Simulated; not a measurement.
# LuTi9O20: the cost of one run

Program: an electronic-structure code. Level of theory: DFT PBE, scalar-relativistic, plane waves, PAW. These are calculated values, not measurements.

3 further runs of the same task are left out: 3 set aside as unsound or not needed.

## Step 1: The system as given

The cell holds 30 atoms (LuO20Ti9): a = 7.720 Å, b = 7.720 Å, c = 7.720 Å, α = 102.18°, β = 113.24°, γ = 113.24°.

The coordinates of this cell stand in the input of its own run.

The host was relaxed before at PBE: a = 3.799 Å, b = 3.799 Å, c = 9.698 Å, α = 90.00°, β = 90.00°, γ = 90.00° (conventional cell), 11.665 Å³/atom.

Places, in fractions of the supercell: Lu in place of Ti at (0.400, 0.800, 0.600). The start keeps the symmetry of the ideal site.

Earlier runs gave the host's free energy in this supercell, -36387.487 eV, its gap, 2.12 eV, and ε0 = 63.67.

## Step 2: Charge 0, atoms relaxed

Contents of input.yaml:

```yaml
crystal:
  lattice:
    - [-1.8996000593, -5.6988001778, 4.8488720583]
    - [-5.6988001778, 1.8996000593, -4.8488720583]
    - [5.6988001778, -1.8996000593, -4.8488720583]
  atoms:
    - { symbol: Lu, position: [0.4, 0.8, 0.6], spin: 0.143 }
    - { symbol: Ti, position: [0.0, 0.0, 0.0] }
    - { symbol: Ti, position: [0.2, 0.4, 0.8] }
    - { symbol: Ti, position: [0.8, 0.6, 0.2] }
    - { symbol: Ti, position: [0.6, 0.2, 0.4] }
    - { symbol: Ti, position: [0.5, 0.25, 0.75] }
    - { symbol: Ti, position: [0.1, 0.45, 0.15] }
    - { symbol: Ti, position: [0.3, 0.85, 0.95] }
    - { symbol: Ti, position: [0.9, 0.05, 0.35] }
    - { symbol: Ti, position: [0.7, 0.65, 0.55] }
    - { symbol: O, position: [0.5, 0.043518464, 0.543518464], spin: 0.143 }
    - { symbol: O, position: [0.1, 0.243518464, 0.943518464] }
    - { symbol: O, position: [0.3, 0.643518464, 0.743518464], spin: 0.143 }
    - { symbol: O, position: [0.9, 0.843518464, 0.143518464] }
    - { symbol: O, position: [0.7, 0.443518464, 0.343518464] }
    - { symbol: O, position: [0.4, 0.593518464, 0.393518464], spin: 0.143 }
    - { symbol: O, position: [1.0, 0.793518464, 0.793518464] }
    - { symbol: O, position: [0.2, 0.193518464, 0.593518464] }
    - { symbol: O, position: [0.8, 0.393518464, 0.993518464] }
    - { symbol: O, position: [0.6, 0.993518464, 0.193518464] }
    - { symbol: O, position: [0.5, 0.456481536, 0.956481536] }
    - { symbol: O, position: [0.1, 0.656481536, 0.356481536], spin: 0.143 }
    - { symbol: O, position: [0.3, 0.056481536, 0.156481536] }
    - { symbol: O, position: [0.9, 0.256481536, 0.556481536] }
    - { symbol: O, position: [0.7, 0.856481536, 0.756481536], spin: 0.143 }
    - { symbol: O, position: [0.8, 0.806481536, 0.406481536] }
    - { symbol: O, position: [0.4, 0.006481536, 0.806481536], spin: 0.143 }
    - { symbol: O, position: [0.6, 0.406481536, 0.606481536] }
    - { symbol: O, position: [0.2, 0.606481536, 0.006481536] }
    - { symbol: O, position: [0.0, 0.206481536, 0.206481536] }
  host:
    lattice:
      - [-1.8996000593, 1.8996000593, 4.8488720583]
      - [1.8996000593, -1.8996000593, 4.8488720583]
      - [1.8996000593, 1.8996000593, -4.8488720583]
    atoms:
      - { symbol: Ti, position: [0.0, 0.0, 0.0] }
      - { symbol: Ti, position: [0.75, 0.25, 0.5] }
      - { symbol: O, position: [0.956481536, 0.456481536, 0.5] }
      - { symbol: O, position: [0.206481536, 0.206481536, 0.0] }
      - { symbol: O, position: [0.543518464, 0.043518464, 0.5] }
      - { symbol: O, position: [0.793518464, 0.793518464, 0.0] }
basis:
  ecutwfc: 420
  xc_grid: 2
kpoints:
  mp_grid: { grid: [2, 2, 2], shift: [0.5, 0.5, 0.5] }
hamiltonian:
  xc: pbe
scf:
  occupations: { method: gaussian, width: 0.02 }
  lower_state_search: "off"
output:
  forces: true
  stress: false
  eigenvalues: true
  populations: true
  charged_corrections:
    defect_position: [0.4, 0.8, 0.6]
    epsilon: [[79.0575, 0.0, 0.0], [0.0, 79.0575, 0.0], [0.0, 0.0, 32.9095]]
  write_density: true
  write_potential: true
  elf: true
  volumetric_format: npy
magnetization:
  spin_polarized: true
relax:
  adjacent_minimum: "off"
  f_tol: 0.03
  max_steps: 40
```

Command:

```sh
dft run input.yaml --threads 8 --pin off --max-ram 16384MiB --backend cpu --events-out ev --progress --plain --runs-dir out
```

Q: Estimate wall time and peak memory on 8 threads of Arm Neoverse V1, shared host.

About 2.7 min, with a peak of 1.8 GiB.
